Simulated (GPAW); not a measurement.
Sn3Se:

```
Sn Se
1.0
     4.74188    0.00000    0.00000
     0.00000    4.74188    0.00000
     0.00000    0.00000    4.74188
Sn Se
3 1
Direct
  0.50000 0.50000 0.00000
  0.50000 0.00000 0.50000
  0.00000 0.50000 0.50000
  0.00000 0.00000 0.00000
```

The cell comes from a database or a generator and needn't be the stable form of this composition.

- Program: GPAW 26.7.0
- Task: relaxation of cell and atoms
- Functional: PBEsol
- Potentials or basis: PAW data sets generated in the run's folder for this functional
- Cutoff: 600 eV
- Basis: pw
- k mesh: 6 × 6 × 6
- Occupations: fermi-dirac, width 0.05 eV
- Spin: no spin polarisation

At the start: pressure -2.8 GPa; volume 26.66 Å³/atom.

Q: Where does the relaxation end?

A: Over 4 steps the energy falls by 13.6 meV/atom and the volume is 25.15 Å³/atom (-5.6 %); space group Pm-3m (No. 221, to 0.05 Å).

The path:
```
step  energy change (eV)  largest force (eV/Å)  pressure (GPa)  volume (Å³)
   1              0.0000                0.0000           -2.82       106.62
   2             -0.0090                0.0000           -2.60       106.09
   3             -0.0540                0.0000            0.18       100.27
   4             -0.0543                0.0000           -0.01       100.62
```

Final structure:
```xyz
4
Lattice="4.6511 0.0000 0.0000 0.0000 4.6511 0.0000 0.0000 0.0000 4.6511" Properties=species:S:1:pos:R:3 pbc="T T T"
Sn    2.3256    2.3256    0.0000
Sn    2.3256    0.0000    2.3256
Sn    0.0000    2.3256    2.3256
Se    0.0000    0.0000    0.0000
```

Caveat: the real-space grid changes only in steps as the cell moves.

The PBEsol cell relaxation behind this (4 atoms in its input) took 3 min of wall time on one thread of Arm Neoverse V1. The host was shared with other jobs, which can slow a run.
